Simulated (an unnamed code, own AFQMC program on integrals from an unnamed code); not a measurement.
# The cobalt atom (quartet): quantum Monte Carlo beside coupled cluster, def2-SVP

How near does AFQMC come to the top of the ladder for the cobalt atom (quartet)?

Program: unnamed code, Gaussian basis, and an in-house AFQMC program on its integrals; all values are calculated. Level of theory: def2-SVP, frozen cores. These are calculated values, not measurements.

Plan: PBE (unrestricted); CCSD(T) on UHF; CCSDT(Q) on UHF; r2SCAN (unrestricted); PBE0 (unrestricted); B3LYP (unrestricted); wB97M-V (unrestricted); CCSDTQ on UHF; B2PLYP (unrestricted); Phaseless AFQMC, CISD trial on UHF; Phaseless AFQMC, single-determinant trial on UHF; Free-projection AFQMC, CISD trial on UHF.

### 1 The atom

A free atom, in its lowest state of this spin that the program finds.

1 atom, charge 0, spin multiplicity 4.

### 2 PBE (unrestricted)

File in.yaml:

```yaml
crystal:
  periodic: [false, false, false]
  atoms:
    - {symbol: Co, position_ang: [0.000000, 0.000000, 0.000000]}
basis:
  gaussian: {orbitals: def2-SVP}
magnetization: {spin_polarized: true, initial_magnetization: 3}
hamiltonian: {xc: {name: PBE}}
output: {orbitals: {seedname: orbitals}}
```

Launch:

```bash
$ dft run in.yaml --threads 1 --pin off --events-out ev --progress --plain --max-ram 8192MiB --backend cpu
```

The program printed:

```text
Functional definition: PBE
  name "PBE"
  cite "Perdew, Burke & Ernzerhof, Phys. Rev. Lett. 77, 3865 (1996) doi:10.1103/PhysRevLett.77.3865"
  parent pbe
  parameter kappa = 0.804
  parameter beta = 0.06672455060314922
  exchange = pbe_x(kappa = kappa, mu = beta*pi^2/3)
  correlation = pbe_c(beta = beta)
358 factors; their error is unknown
mean field evaluation 1: about -37606.6841 eV, gradient 3.9e1 eV
mean field evaluation 2: about -37331.1252 eV, gradient 1.0e2 eV
mean field evaluation 4: about -37603.0334 eV, gradient 5.3e1 eV
mean field evaluation 8: about -37613.1790 eV, gradient 2.0e-1 eV
mean field evaluation 16: about -37613.2827 eV, gradient 1.5e-2 eV
mean field evaluation 32: about -37613.2821 eV, gradient 1.2e-5 eV
mean field evaluation 64: about -37613.2549 eV, gradient 2.6e-2 eV
mean field evaluation 96: about -37613.1708 eV, gradient 2.5e-3 eV
mean field evaluation 128: about -37613.2634 eV, gradient 1.7e0 eV
mean field evaluation 160: about -37613.2821 eV, gradient 2.4e-4 eV
mean field evaluation 192: about -37613.2626 eV, gradient 2.0e0 eV
mean field evaluation 224: about -37612.9854 eV, gradient 5.9e0 eV
mean field evaluation 256: about -37613.2821 eV, gradient 1.5e-3 eV
mean field evaluation 288: about -37612.1743 eV, gradient 1.6e0 eV
mean field evaluation 320: about -37613.2826 eV, gradient 5.6e-2 eV
mean field evaluation 352: about -37611.8734 eV, gradient 1.6e1 eV
mean field evaluation 384: about -37613.2816 eV, gradient 5.8e-2 eV
mean field evaluation 416: about -37612.9110 eV, gradient 3.4e0 eV
mean field evaluation 448: about -37613.2830 eV, gradient 2.0e-6 eV
mean field -37613.28299900 eV, -1382.2626550145 hartree, gradient 1.9e-6 eV, S^2 3.752614; 30 other end points of the search recorded, 0 dependent functions left out
reference -37613.28302740 eV, -1382.2626560582 hartree; 15, 12 occupied and 16, 19 virtual orbitals, 358 factors
Total energy: -37613.28302740 eV, -1382.2626560582 hartree
```

It took 15 s on 1 thread of AMD EPYC 7R13 (Zen 3), shared host; peak memory 0.74 GiB.

From the report: ⟨S²⟩ of the determinant 3.753 (pure quartet: 3.75).

### 3 CCSD(T) on UHF

in.yaml, as its differences from that of step 2:

```diff
@@ -7,3 +7,2 @@
 magnetization: {spin_polarized: true, initial_magnetization: 3}
-hamiltonian: {xc: {name: PBE}}
-output: {orbitals: {seedname: orbitals}}
+correlation: {method: ccsd_t, electrons: outside_noble_gas, hamiltonian_folder: ham}
```

Launch:

```bash
$ dft run in.yaml --threads 1 --pin off --events-out ev --progress --plain --max-ram 24576MiB --backend cuda --devices 0, --max-vram 18GiB
```

The program printed:

```text
Functional definition: HF
  name "HF"
  cite "Fock, Z. Phys. 61, 126 (1930) doi:10.1007/BF01340294"
  parent pbe
  exchange = exact_x
  correlation = 0
237 factors; integrals over basis functions are off by at most 1.3e-4 eV
mean field evaluation 1: about -37579.7304 eV, gradient 2.7e1 eV
mean field evaluation 2: about -37579.7413 eV, gradient 2.7e1 eV
mean field evaluation 4: about -37581.9153 eV, gradient 1.7e0 eV
mean field evaluation 8: about -37581.9654 eV, gradient 5.5e-2 eV
mean field evaluation 16: about -37582.0673 eV, gradient 1.0e0 eV
mean field evaluation 32: about -37579.5057 eV, gradient 1.3e0 eV
mean field evaluation 64: about -37580.6988 eV, gradient 2.6e-4 eV
mean field evaluation 96: about -37582.3811 eV, gradient 5.0e-3 eV
mean field evaluation 128: about -37584.6669 eV, gradient 1.7e-3 eV
mean field evaluation 160: about -37584.6668 eV, gradient 8.6e-3 eV
mean field evaluation 192: about -37584.6669 eV, gradient 1.2e-6 eV
mean field evaluation 224: about -37584.2130 eV, gradient 4.1e-3 eV
mean field evaluation 256: about -37578.9839 eV, gradient 1.3e1 eV
mean field evaluation 288: about -37579.3772 eV, gradient 4.3e-1 eV
mean field evaluation 320: about -37584.6619 eV, gradient 5.2e-1 eV
mean field evaluation 352: about -37584.6645 eV, gradient 5.3e-1 eV
mean field evaluation 384: about -37582.3811 eV, gradient 3.5e-3 eV
mean field evaluation 416: about -37581.9655 eV, gradient 1.6e-3 eV
mean field evaluation 448: about -37578.9635 eV, gradient 1.3e1 eV
mean field evaluation 480: about -37584.5655 eV, gradient 8.8e-1 eV
mean field evaluation 512: about -37584.2130 eV, gradient 5.1e-4 eV
mean field evaluation 544: about -37582.8721 eV, gradient 1.7e0 eV
mean field evaluation 576: about -37582.3293 eV, gradient 1.8e0 eV
mean field evaluation 608: about -37582.3805 eV, gradient 1.1e-1 eV
mean field evaluation 640: about -37581.9655 eV, gradient 3.2e-3 eV
mean field evaluation 672: about -37579.3520 eV, gradient 3.8e0 eV
mean field evaluation 704: about -37579.3139 eV, gradient 8.3e-2 eV
mean field evaluation 736: about -37579.3140 eV, gradient 1.1e-2 eV
mean field evaluation 768: about -37579.3012 eV, gradient 3.5e0 eV
mean field evaluation 800: about -37584.2083 eV, gradient 5.7e-1 eV
mean field evaluation 832: about -37584.6031 eV, gradient 1.3e0 eV
mean field evaluation 864: about -37582.3811 eV, gradient 4.0e-2 eV
mean field evaluation 896: about -37579.3512 eV, gradient 3.4e-3 eV
mean field evaluation 928: about -37579.2768 eV, gradient 8.7e-4 eV
mean field evaluation 960: about -37581.2685 eV, gradient 1.9e0 eV
mean field evaluation 992: about -37578.0689 eV, gradient 4.7e-3 eV
mean field evaluation 1024: about -37582.8689 eV, gradient 5.0e-2 eV
mean field evaluation 1056: about -37581.9655 eV, gradient 2.7e-6 eV
mean field -37584.66691444 eV, -1381.2110333035 hartree, gradient 1.2e-6 eV, S^2 3.758740; 15 other end points of the search recorded, 0 dependent functions left out
determinant -37584.66691444 eV, -1381.2110333035 hartree, with singles and doubles -37588.85218245 eV, -1381.3648390660 hartree
determinant -37584.21297270 eV, -1381.1943512521 hartree, with singles and doubles -37588.60472602 eV, -1381.3557452099 hartree
determinant -37582.86911415 eV, -1381.1449653614 hartree, with singles and doubles -37587.54751906 eV, -1381.3168935707 hartree
determinant -37582.38108200 eV, -1381.1270305106 hartree, with singles and doubles -37587.26364136 eV, -1381.3064612575 hartree
determinant -37581.96545386 eV, -1381.1117564583 hartree, with singles and doubles -37587.00168446 eV, -1381.2968345191 hartree
determinant -37580.69880606 eV, -1381.0652080100 hartree, with singles and doubles -37585.87649176 eV, -1381.2554844502 hartree
determinant -37584.66691444 eV, -1381.2110333035 hartree, with singles and doubles -37588.85179792 eV, -1381.3648249347 hartree
determinant -37584.21297270 eV, -1381.1943512521 hartree, with singles and doubles -37588.61139276 eV, -1381.3559902080 hartree
9 core orbitals not correlated: weight in the atoms' cores, before any rotation towards them, 1.000 or more for the frozen orbitals, at most 0.000 for the correlated occupied ones
reference -37584.66691444 eV, -1381.2110333035 hartree; 6, 3 occupied and 16, 19 virtual orbitals, 237 factors
second order -3.84529848 eV of doubles, -0.00000000 eV of singles
cycle   1  -4.18488301 eV  change    4.7e-7 eV  update   6.6e-7
perturbative correction -0.10430692 eV, -0.0038332088 hartree
Total energy: -37588.95610438 eV, -1381.3686581263 hartree
```

Run time: 16 s. Hardware: 1 × NVIDIA H100 80GB HBM3 with 1 thread of AMD EPYC 7R13 (Zen 3), shared host; peak host memory 0.79 GiB.

From the report: ⟨S²⟩ of the determinant 3.759 (pure quartet: 3.75); correlation -4.2892 eV; T1 0.014; largest double amplitude 0.13.

This run also writes the integrals to the folder ham.

### 4 CCSDT(Q) on UHF

File in.yaml:

```yaml
crystal:
  periodic: [false, false, false]
  atoms:
    - {symbol: Co, position_ang: [0.000000, 0.000000, 0.000000]}
basis:
  gaussian: {orbitals: def2-SVP}
magnetization: {spin_polarized: true, initial_magnetization: 3}
correlation: {method: ccsdt_q, electrons: outside_noble_gas}
```

Launched as before.

The program printed:

```text
Functional definition: HF
  name "HF"
  cite "Fock, Z. Phys. 61, 126 (1930) doi:10.1007/BF01340294"
  parent pbe
  exchange = exact_x
  correlation = 0
327 factors; integrals over basis functions are off by at most 3.3e-8 eV
mean field evaluation 1: about -37579.7308 eV, gradient 2.7e1 eV
mean field evaluation 2: about -37579.7418 eV, gradient 2.7e1 eV
mean field evaluation 4: about -37581.9157 eV, gradient 1.7e0 eV
mean field evaluation 8: about -37581.9654 eV, gradient 5.6e-2 eV
mean field evaluation 16: about -37582.0673 eV, gradient 1.0e0 eV
mean field evaluation 32: about -37579.4000 eV, gradient 8.3e-1 eV
mean field evaluation 64: about -37580.6988 eV, gradient 4.9e-5 eV
mean field evaluation 96: about -37581.9655 eV, gradient 1.2e-6 eV
mean field evaluation 128: about -37584.6669 eV, gradient 5.5e-3 eV
mean field evaluation 160: about -37584.6669 eV, gradient 1.6e-3 eV
mean field evaluation 192: about -37584.6669 eV, gradient 2.0e-3 eV
mean field evaluation 224: about -37584.6669 eV, gradient 4.8e-4 eV
mean field evaluation 256: about -37584.6644 eV, gradient 3.5e-1 eV
mean field evaluation 288: about -37579.6401 eV, gradient 4.9e-1 eV
mean field evaluation 320: about -37582.6777 eV, gradient 2.0e1 eV
mean field evaluation 352: about -37584.1671 eV, gradient 2.8e0 eV
mean field evaluation 384: about -37583.4255 eV, gradient 1.8e0 eV
mean field evaluation 416: about -37581.3604 eV, gradient 1.8e0 eV
mean field evaluation 448: about -37584.6663 eV, gradient 2.6e-1 eV
mean field evaluation 480: about -37584.6669 eV, gradient 9.8e-2 eV
mean field evaluation 512: about -37584.6493 eV, gradient 2.3e0 eV
mean field evaluation 544: about -37582.8691 eV, gradient 1.8e-3 eV
mean field evaluation 576: about -37582.3811 eV, gradient 1.3e-4 eV
mean field evaluation 608: about -37582.3811 eV, gradient 6.2e-4 eV
mean field evaluation 640: about -37581.9278 eV, gradient 1.6e0 eV
mean field evaluation 672: about -37579.3510 eV, gradient 5.5e-2 eV
mean field evaluation 704: about -37579.6073 eV, gradient 3.8e0 eV
mean field evaluation 736: about -37579.2884 eV, gradient 3.3e-3 eV
mean field evaluation 768: about -37579.2773 eV, gradient 9.4e-3 eV
mean field evaluation 800: about -37584.2130 eV, gradient 3.2e-3 eV
mean field evaluation 832: about -37584.6669 eV, gradient 2.2e-3 eV
mean field evaluation 864: about -37579.0021 eV, gradient 1.4e1 eV
mean field evaluation 896: about -37579.4758 eV, gradient 1.8e-1 eV
mean field evaluation 928: about -37579.2884 eV, gradient 8.7e-3 eV
mean field evaluation 960: about -37578.6879 eV, gradient 7.2e-1 eV
mean field evaluation 992: about -37579.8529 eV, gradient 2.4e1 eV
mean field evaluation 1024: about -37582.2572 eV, gradient 3.4e0 eV
mean field -37584.66691630 eV, -1381.2110333717 hartree, gradient 3.0e-6 eV, S^2 3.758740; 15 other end points of the search recorded, 0 dependent functions left out
determinant -37584.66691630 eV, -1381.2110333717 hartree, with singles and doubles -37588.85220181 eV, -1381.3648397775 hartree
determinant -37584.21297448 eV, -1381.1943513177 hartree, with singles and doubles -37588.60474593 eV, -1381.3557459417 hartree
determinant -37582.86911570 eV, -1381.1449654185 hartree, with singles and doubles -37587.54753667 eV, -1381.3168942180 hartree
determinant -37582.38108467 eV, -1381.1270306088 hartree, with singles and doubles -37587.26365847 eV, -1381.3064618864 hartree
determinant -37581.96545622 eV, -1381.1117565450 hartree, with singles and doubles -37587.00170110 eV, -1381.2968351306 hartree
determinant -37580.69880767 eV, -1381.0652080694 hartree, with singles and doubles -37585.87651599 eV, -1381.2554853406 hartree
determinant -37584.66691630 eV, -1381.2110333717 hartree, with singles and doubles -37588.85181759 eV, -1381.3648256576 hartree
determinant -37584.21297448 eV, -1381.1943513177 hartree, with singles and doubles -37588.61141177 eV, -1381.3559909066 hartree
9 core orbitals not correlated: weight in the atoms' cores, before any rotation towards them, 1.000 or more for the frozen orbitals, at most 0.000 for the correlated occupied ones
reference -37584.66691630 eV, -1381.2110333717 hartree; 6, 3 occupied and 16, 19 virtual orbitals, 327 factors
second order -3.84531839 eV of doubles, -0.00000000 eV of singles
cycle   1  -4.00212720 eV  change   -1.6e-1 eV  update   6.9e-2
cycle   2  -4.24235169 eV  change   -2.4e-1 eV  update   3.6e-2
cycle   3  -4.29747484 eV  change   -5.5e-2 eV  update   1.5e-2
cycle   4  -4.28722621 eV  change    1.0e-2 eV  update   3.8e-3
cycle   5  -4.29240756 eV  change   -5.2e-3 eV  update   2.1e-3
cycle   6  -4.29908384 eV  change   -6.7e-3 eV  update   1.3e-3
cycle   7  -4.29671838 eV  change    2.4e-3 eV  update   7.8e-4
cycle   8  -4.29554280 eV  change    1.2e-3 eV  update   3.9e-4
cycle   9  -4.29663721 eV  change   -1.1e-3 eV  update   2.3e-4
cycle  10  -4.29663543 eV  change    1.8e-6 eV  update   1.2e-4
cycle  11  -4.29655571 eV  change    8.0e-5 eV  update   6.3e-5
cycle  12  -4.29653637 eV  change    1.9e-5 eV  update   4.0e-5
cycle  13  -4.29651926 eV  change    1.7e-5 eV  update   2.4e-5
cycle  14  -4.29651186 eV  change    7.4e-6 eV  update   6.0e-6
cycle  15  -4.29651308 eV  change   -1.2e-6 eV  update   3.9e-6
cycle  16  -4.29651381 eV  change   -7.3e-7 eV  update   2.8e-6
cycle  17  -4.29651419 eV  change   -3.7e-7 eV  update   2.4e-6
cycle  18  -4.29651412 eV  change    7.0e-8 eV  update   2.0e-6
cycle  19  -4.29651416 eV  change   -4.2e-8 eV  update   1.7e-6
cycle  20  -4.29651424 eV  change   -8.1e-8 eV  update   1.2e-6
cycle  21  -4.29651425 eV  change   -1.2e-8 eV  update   1.0e-6
perturbative correction 0.00681921 eV, 0.0002506015 hartree
Total energy: -37588.95661134 eV, -1381.3686767567 hartree
```

Wall time 8.5 s (1 × NVIDIA H100 80GB HBM3 with 1 thread of AMD EPYC 7R13 (Zen 3), shared host); peak host memory 0.82 GiB.

From the report: ⟨S²⟩ of the determinant 3.759 (pure quartet: 3.75); correlation -4.2897 eV; T1 0.015; largest double amplitude 0.13.

### 5 r2SCAN (unrestricted)

in.yaml, as its differences from that of step 4:

```diff
@@ -7,2 +7,2 @@
 magnetization: {spin_polarized: true, initial_magnetization: 3}
-correlation: {method: ccsdt_q, electrons: outside_noble_gas}
+hamiltonian: {xc: {name: r2SCAN}}
```

Launch:

```bash
$ dft run in.yaml --threads 1 --pin off --events-out ev --progress --plain --max-ram 8192MiB --backend cpu
```

The program printed:

```text
Functional definition: r2SCAN
  name "r2SCAN"
  cite "Furness, Kaplan, Ning, Perdew & Sun, J. Phys. Chem. Lett. 11, 8208 (2020) doi:10.1021/acs.jpclett.0c02405"
  cite "Furness, Kaplan, Ning, Perdew & Sun, J. Phys. Chem. Lett. 11, 9248 (2020) doi:10.1021/acs.jpclett.0c03077"
  parent r2scan
  parameter k0 = 0.174
  parameter k1 = 0.065
  parameter a1 = 4.9479
  exchange = r2scan_x(k0 = k0, k1 = k1, a1 = a1)
  correlation = r2scan_c
358 factors; their error is unknown
mean field evaluation 1: about -37612.1683 eV, gradient 4.0e1 eV
mean field evaluation 2: about -37401.2454 eV, gradient 1.2e2 eV
mean field evaluation 4: about -37615.5728 eV, gradient 3.2e1 eV
mean field evaluation 8: about -37615.9609 eV, gradient 3.1e1 eV
mean field evaluation 16: about -37619.5389 eV, gradient 2.8e-1 eV
mean field evaluation 32: about -37619.5326 eV, gradient 3.8e-5 eV
mean field evaluation 64: about -37619.3662 eV, gradient 3.6e-3 eV
mean field evaluation 96: about -37615.2231 eV, gradient 3.1e1 eV
mean field evaluation 128: about -37619.5319 eV, gradient 9.8e-2 eV
mean field evaluation 160: about -37619.5326 eV, gradient 1.8e-4 eV
mean field evaluation 192: about -37619.5340 eV, gradient 1.8e-1 eV
mean field -37619.53258923 eV, -1382.4923232190 hartree, gradient 2.3e-6 eV, S^2 3.756486; 8 other end points of the search recorded, 0 dependent functions left out
reference -37619.53261265 eV, -1382.4923240797 hartree; 15, 12 occupied and 16, 19 virtual orbitals, 358 factors
Total energy: -37619.53261265 eV, -1382.4923240797 hartree
```

Run time: 17 s. Hardware: 1 thread of AMD EPYC 7R13 (Zen 3), shared host; peak memory 0.74 GiB.

From the report: ⟨S²⟩ of the determinant 3.756 (pure quartet: 3.75).

### 6 PBE0 (unrestricted)

in.yaml, as its differences from that of step 5:

```diff
@@ -7,2 +7,3 @@
 magnetization: {spin_polarized: true, initial_magnetization: 3}
-hamiltonian: {xc: {name: r2SCAN}}
+hamiltonian: {xc: {name: PBE0}}
+output: {orbitals: {seedname: orbitals}}
```

Same command.

The program printed:

```text
Functional definition: PBE0
  name "PBE0"
  cite "Adamo & Barone, J. Chem. Phys. 110, 6158 (1999) doi:10.1063/1.478522"
  cite "Perdew, Burke & Ernzerhof, Phys. Rev. Lett. 77, 3865 (1996) doi:10.1103/PhysRevLett.77.3865"
  parent pbe
  parameter a = 0.25
  parameter kappa = 0.804
  parameter beta = 0.06672455060314922
  exchange = (1 - a)*pbe_x(kappa = kappa, mu = beta*pi^2/3) + a*exact_x
  correlation = pbe_c(beta = beta)
237 factors; integrals over basis functions are off by at most 1.3e-4 eV
mean field evaluation 1: about -37608.8725 eV, gradient 3.5e1 eV
mean field evaluation 2: about -37594.6427 eV, gradient 8.4e1 eV
mean field evaluation 4: about -37614.0173 eV, gradient 3.8e0 eV
mean field evaluation 8: about -37614.0695 eV, gradient 4.0e-2 eV
mean field evaluation 16: about -37614.0696 eV, gradient 5.5e-5 eV
mean field evaluation 32: about -37613.7531 eV, gradient 2.2e-2 eV
mean field -37614.06957086 eV, -1382.2915609970 hartree, gradient 1.0e-5 eV, S^2 3.754265; 6 other end points of the search recorded, 0 dependent functions left out
reference -37614.06959280 eV, -1382.2915618034 hartree; 15, 12 occupied and 16, 19 virtual orbitals, 237 factors
Total energy: -37614.06959280 eV, -1382.2915618034 hartree
```

It took 2.6 s on 1 thread of AMD EPYC 7R13 (Zen 3), shared host; peak memory 0.74 GiB.

From the report: ⟨S²⟩ of the determinant 3.754 (pure quartet: 3.75).

### 7 B3LYP (unrestricted)

in.yaml, as its differences from that of step 6:

```diff
@@ -7,3 +7,2 @@
 magnetization: {spin_polarized: true, initial_magnetization: 3}
-hamiltonian: {xc: {name: PBE0}}
-output: {orbitals: {seedname: orbitals}}
+hamiltonian: {xc: {name: B3LYP}}
```

The command is unchanged.

The program printed:

```text
Functional definition: B3LYP
  name "B3LYP"
  cite "Stephens, Devlin, Chabalowski & Frisch, J. Phys. Chem. 98, 11623 (1994) doi:10.1021/j100096a001"
  cite "Becke, Phys. Rev. A 38, 3098 (1988) doi:10.1103/PhysRevA.38.3098"
  cite "Lee, Yang & Parr, Phys. Rev. B 37, 785 (1988) doi:10.1103/PhysRevB.37.785"
  cite "Vosko, Wilk & Nusair, Can. J. Phys. 58, 1200 (1980) doi:10.1139/p80-159"
  parameter a0 = 0.2
  parameter ax = 0.72
  parameter ac = 0.81
  exchange = (1 - a0 - ax)*slater_x + ax*b88_x + a0*exact_x
  correlation = (1 - ac)*vwn_rpa_c + ac*lyp_c
237 factors; integrals over basis functions are off by at most 1.3e-4 eV
mean field evaluation 1: about -37615.1765 eV, gradient 3.6e1 eV
mean field evaluation 2: about -37402.2963 eV, gradient 1.2e2 eV
mean field evaluation 4: about -37618.0403 eV, gradient 2.0e1 eV
mean field evaluation 8: about -37619.2608 eV, gradient 2.5e1 eV
mean field evaluation 16: about -37621.4961 eV, gradient 2.5e-3 eV
mean field evaluation 32: about -37621.1942 eV, gradient 5.2e-2 eV
mean field evaluation 64: about -37620.4205 eV, gradient 1.5e1 eV
mean field -37621.49608208 eV, -1382.5644802506 hartree, gradient 2.1e-5 eV, S^2 3.753171; 7 other end points of the search recorded, 0 dependent functions left out
reference -37621.49623349 eV, -1382.5644858146 hartree; 15, 12 occupied and 16, 19 virtual orbitals, 237 factors
Total energy: -37621.49623349 eV, -1382.5644858146 hartree
```

It took 3.2 s on 1 thread of AMD EPYC 7R13 (Zen 3), shared host; peak memory 0.74 GiB.

From the report: ⟨S²⟩ of the determinant 3.753 (pure quartet: 3.75).

[end of part 1 of 2]
